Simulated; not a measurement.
# Co3W: element swaps in one structure

What happens to the structure of Co3W under Co → Ir? Each swap replaces an element on all its sites; cell and atoms are relaxed again.

Computed with an electronic-structure code (DFT PBEsol, scalar-relativistic, plane waves, PAW, unless a step's input says otherwise).

3 further runs of the same task are left out: 3 set aside as unsound or not needed. Runs told in other sessions of the task aren't counted.

## (1) The structure to begin with

The structure is hexagonal, space group P6_3/mmc (No. 194). The conventional cell has a = 5.046 Å, b = 5.046 Å, c = 4.045 Å, α = 90.00°, β = 90.00°, γ = 120.00°. Co (site symmetry mm2) has 8 Co at 2.45 to 2.60 Å and 4 W at 2.52 Å in its first shell of neighbours. Around W (site symmetry -6m2) lie 12 Co at 2.52 Å.

As a file:

```
Co W
1.0
     5.04572    0.00000    0.00000
    -2.52286    4.36972    0.00000
     0.00000    0.00000    4.04508
Co W
6 2
Cartesian
  2.5229 2.9560 1.0113
  -1.2986 3.6629 3.0338
  1.2243 0.7068 1.0113
  0.0000 1.4137 3.0338
  3.8214 0.7068 1.0113
  1.2986 3.6629 3.0338
  0.0000 2.9131 1.0113
  2.5229 1.4566 3.0338
```

This cell was relaxed beforehand with the same method: volume 11.15 Å³/atom, gap on the mesh none (metal), site moments up to 0.3 μB.

## (2) Swap Co → Ir

The start of Ir3W: fractional positions of relaxed Co3W, cell scaled by 1.056, a guess from tabulated radii.

## (3) Probe: one point at the start (Ir3W)

input.yaml reads:

```yaml
crystal:
  lattice:
    - [5.3276008373, 0.0, 0.0]
    - [-2.6638004186, 4.6138376664, 0.0]
    - [0.0, 0.0, 4.2710611576]
  atoms:
    - { symbol: Ir, position: [0.8382398514, 0.6764797027, 0.25] }
    - { symbol: Ir, position: [0.1617601486, 0.8382398514, 0.75] }
    - { symbol: Ir, position: [0.3235202973, 0.1617601486, 0.25] }
    - { symbol: Ir, position: [0.1617601486, 0.3235202973, 0.75] }
    - { symbol: Ir, position: [0.8382398514, 0.1617601486, 0.25] }
    - { symbol: Ir, position: [0.6764797027, 0.8382398514, 0.75] }
    - { symbol: W, position: [0.3333333333, 0.6666666667, 0.25] }
    - { symbol: W, position: [0.6666666667, 0.3333333333, 0.75] }
basis:
  ecutwfc: 420
kpoints:
  mp_grid: { grid: [6, 6, 4] }
hamiltonian:
  xc: pbesol
scf:
  occupations: { method: gaussian, width: 0.1 }
output:
  forces: true
  stress: true
  eigenvalues: true
```

Run with:

```sh
$ dft run input.yaml --threads 2 --pin off --max-ram 5120MiB --backend cpu --events-out ev --progress --plain --runs-dir out
```

The program printed, cut to the lines that bear on the results:

```text
[...]
SCF converged after 6 iterations
Free energy (F): -91308.963049 eV
[...]
E sigma→0 (E₀):  -91308.952391 eV
Entropy (-TS):   -0.021315 eV (-2.664 meV/atom)
Fermi energy:    28.318282 eV
[...]
--- Forces (eV/Å), atoms counted from 1 ---
  atom   1  Ir    -0.00000000    -1.95968190     0.00000000
  atom   2  Ir     1.69713431    -0.97984095     0.00000000
  atom   3  Ir     1.69713431     0.97984095     0.00000000
  atom   4  Ir     0.00000000     1.95968190     0.00000000
  atom   5  Ir    -1.69713431     0.97984095     0.00000000
  atom   6  Ir    -1.69713431    -0.97984095     0.00000000
  atom   7  W      0.00000000    -0.00000000     0.00000000
  atom   8  W     -0.00000000     0.00000000     0.00000000
[...]
--- Stress (GPa, compression-positive) ---
       41.437263       0.000000       0.000000
       -0.000000      41.437263       0.000000
        0.000000       0.000000      42.632969
  P = ⅓ Tr σ = 41.8358 GPa (418.358 kbar)
--- Band table (eV; the first three rows and the last of 21) ---
[...]
```

Run time: 4.7 s. Hardware: 2 threads of Arm Neoverse V1, shared host; peak memory 0.48 GiB.

From the probe: pressure 41.8 GPa, largest force 1.96 eV/Å, gap on this mesh none (metal). Stress or forces are large, so a loose relaxation on a coarse mesh comes first.

[end of part 1 of 4]
